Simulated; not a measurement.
# Molecular dynamics of TlI$_{3}$

The input (input.yaml):

```yaml
crystal:
  lattice:
    - [-10.754613, -6.604237, 0.0]
    - [10.754613, -6.604237, 0.0]
    - [0.0, 0.0, 9.961426]
  atoms:
    - { symbol: Tl, position: [0.2126495, 0.5373505, 0.0245321] }
    - { symbol: Tl, position: [0.7873505, 0.4626495, 0.975468] }
    - { symbol: Tl, position: [0.0373505, 0.2126495, 0.524532] }
    - { symbol: Tl, position: [0.9626495, 0.7873505, 0.4754679] }
    - { symbol: I, position: [0.2998696, 0.4501304, 0.3494962] }
    - { symbol: I, position: [0.7001304, 0.5498696, 0.6505038] }
    - { symbol: I, position: [0.9501304, 0.2998696, 0.8494962] }
    - { symbol: I, position: [0.0498696, 0.7001304, 0.1505038] }
    - { symbol: I, position: [0.1881662, 0.5618338, 0.5434766] }
    - { symbol: I, position: [0.8118338, 0.4381662, 0.4565234] }
    - { symbol: I, position: [0.0618338, 0.1881662, 0.0434766] }
    - { symbol: I, position: [0.9381662, 0.8118338, 0.9565234] }
    - { symbol: I, position: [0.0840871, 0.6659129, 0.7329652] }
    - { symbol: I, position: [0.9159129, 0.3340871, 0.2670348] }
    - { symbol: I, position: [0.6659129, 0.5840871, 0.2329652] }
    - { symbol: I, position: [0.3340871, 0.4159129, 0.7670348] }
    - { symbol: Tl, position: [0.7126495, 0.0373505, 0.0245321] }
    - { symbol: Tl, position: [0.2873505, 0.9626495, 0.975468] }
    - { symbol: Tl, position: [0.5373505, 0.7126495, 0.524532] }
    - { symbol: Tl, position: [0.4626495, 0.2873505, 0.4754679] }
    - { symbol: I, position: [0.7998696, 0.9501304, 0.3494962] }
    - { symbol: I, position: [0.2001304, 0.0498696, 0.6505038] }
    - { symbol: I, position: [0.4501304, 0.7998696, 0.8494962] }
    - { symbol: I, position: [0.5498696, 0.2001304, 0.1505038] }
    - { symbol: I, position: [0.6881662, 0.0618338, 0.5434766] }
    - { symbol: I, position: [0.3118338, 0.9381662, 0.4565234] }
    - { symbol: I, position: [0.5618338, 0.6881662, 0.0434766] }
    - { symbol: I, position: [0.4381662, 0.3118338, 0.9565234] }
    - { symbol: I, position: [0.5840871, 0.1659129, 0.7329652] }
    - { symbol: I, position: [0.4159129, 0.8340871, 0.2670348] }
    - { symbol: I, position: [0.1659129, 0.0840871, 0.2329652] }
    - { symbol: I, position: [0.8340871, 0.9159129, 0.7670348] }
basis:
  ecutwfc: 420.0
kpoints:
  mp_grid: { grid: [1, 1, 1] }
hamiltonian:
  xc: pbe
scf:
  occupations: { method: fermi_dirac, width: 0.05 }
  lower_state_search: "off"
md:
  timestep: 3
  n_steps: 290
  ensemble: nvt_langevin
  temperature: 700.0
  initial_velocities: maxwell_boltzmann
  seed: 988737
  friction: 0.01
```

Launched with:

```bash
$ dft run input.yaml --threads 4 --pin off --max-ram 10240MiB --backend cpu --events-out ev --progress --plain --runs-dir out
```

It starts from an unrelaxed structure (largest force component 0.19 eV/Å).

Output, in part (step lines):

```
md step     0: t =     0.00 fs  T =   678.1 K  F+E_penalty+E_count = -271873.98769628 eV  E_kin = 2.804942 eV  (9 SCF iters)
md step     1: t =     3.00 fs  T =   735.1 K  F+E_penalty+E_count = -271873.97171261 eV  E_kin = 3.040673 eV  (8 SCF iters)
md step     2: t =     6.00 fs  T =   687.3 K  F+E_penalty+E_count = -271873.94630622 eV  E_kin = 2.843058 eV  (8 SCF iters)
md step     3: t =     9.00 fs  T =   648.7 K  F+E_penalty+E_count = -271873.91401596 eV  E_kin = 2.683376 eV  (8 SCF iters)
md step     4: t =    12.00 fs  T =   629.3 K  F+E_penalty+E_count = -271873.87706573 eV  E_kin = 2.602804 eV  (8 SCF iters)
md step     5: t =    15.00 fs  T =   649.8 K  F+E_penalty+E_count = -271873.83608866 eV  E_kin = 2.687756 eV  (6 SCF iters)
md step     6: t =    18.00 fs  T =   649.7 K  F+E_penalty+E_count = -271873.78974712 eV  E_kin = 2.687202 eV  (5 SCF iters)
md step     7: t =    21.00 fs  T =   636.8 K  F+E_penalty+E_count = -271873.73868271 eV  E_kin = 2.633941 eV  (5 SCF iters)
[... lines left out ...]
md step   290: t =   870.00 fs  T =   577.3 K  F+E_penalty+E_count = -271871.88122476 eV  E_kin = 2.388015 eV  (8 SCF iters)
```

The steps, from the saved trajectory:

| time (fs) | T (K) | potential energy less start (eV) |
| --- | --- | --- |
| 0 | 678 | 0.000 |
| 27 | 660 | 0.360 |
| 54 | 594 | 0.915 |
| 81 | 572 | 1.341 |
| 108 | 533 | 1.598 |
| 135 | 678 | 1.756 |
| 162 | 693 | 1.981 |
| 189 | 677 | 2.414 |
| 216 | 633 | 2.567 |
| 243 | 541 | 2.507 |
| 270 | 632 | 2.226 |
| 297 | 569 | 2.075 |
| 324 | 740 | 2.208 |
| 351 | 689 | 2.057 |
| 378 | 786 | 1.997 |
| 405 | 751 | 1.877 |
| 432 | 846 | 1.742 |
| 459 | 767 | 1.736 |
| 486 | 638 | 2.152 |
| 513 | 536 | 2.573 |
| 540 | 571 | 2.648 |
| 567 | 527 | 2.581 |
| 594 | 643 | 2.423 |
| 621 | 861 | 2.144 |
| 648 | 885 | 2.069 |
| 675 | 738 | 2.201 |
| 702 | 713 | 2.346 |
| 729 | 632 | 2.277 |
| 756 | 538 | 2.232 |
| 783 | 576 | 2.355 |
| 810 | 505 | 2.254 |
| 837 | 613 | 2.060 |
| 864 | 601 | 2.098 |

The run went to its last step. A run of 0.87 ps of so small a system gives no equilibrium averages. Limits of this set-up: coarse k mesh.

Mean squared displacements from the first frame to the last, about the centre of mass: Tl 0.38 Å², I 0.26 Å².

Last frame:

```xyz
32
Lattice="-10.7546 -6.6042 0.0000 10.7546 -6.6042 0.0000 0.0000 0.0000 9.9614" Properties=species:S:1:pos:R:3
Tl 3.300 -5.459 0.145
Tl -2.762 -8.608 9.511
Tl 1.460 -1.490 5.478
Tl -2.148 -11.429 4.859
I 1.637 -5.163 3.531
I -1.085 -8.297 6.536
I -6.576 -8.375 9.071
I 7.194 -4.798 1.644
I 3.801 -4.819 5.274
I -3.786 -7.945 5.066
I 1.083 -2.001 0.609
I -1.331 -11.698 9.741
I 6.160 -4.740 7.442
I -6.002 -8.248 3.105
I -0.766 -8.590 2.756
I 0.724 -4.467 7.662
Tl -7.484 -5.428 0.171
Tl 6.838 -7.377 9.102
Tl 2.036 -8.347 5.215
Tl -2.009 -4.822 4.460
I 1.743 -11.323 3.176
I -1.899 -1.916 5.929
I 3.062 -8.251 8.362
I -3.945 -5.362 1.264
I -6.602 -4.851 5.485
I 6.406 -8.066 4.053
I 1.114 -8.530 0.492
I -1.393 -5.399 9.591
I -4.849 -4.529 7.939
I 4.090 -8.491 2.235
I -1.268 -1.818 2.179
I 0.797 -12.096 7.672
```

Run time: 22 min on 4 threads of AMD EPYC 9R14 (Zen 4) (shared host), peak memory 1.8 GiB.
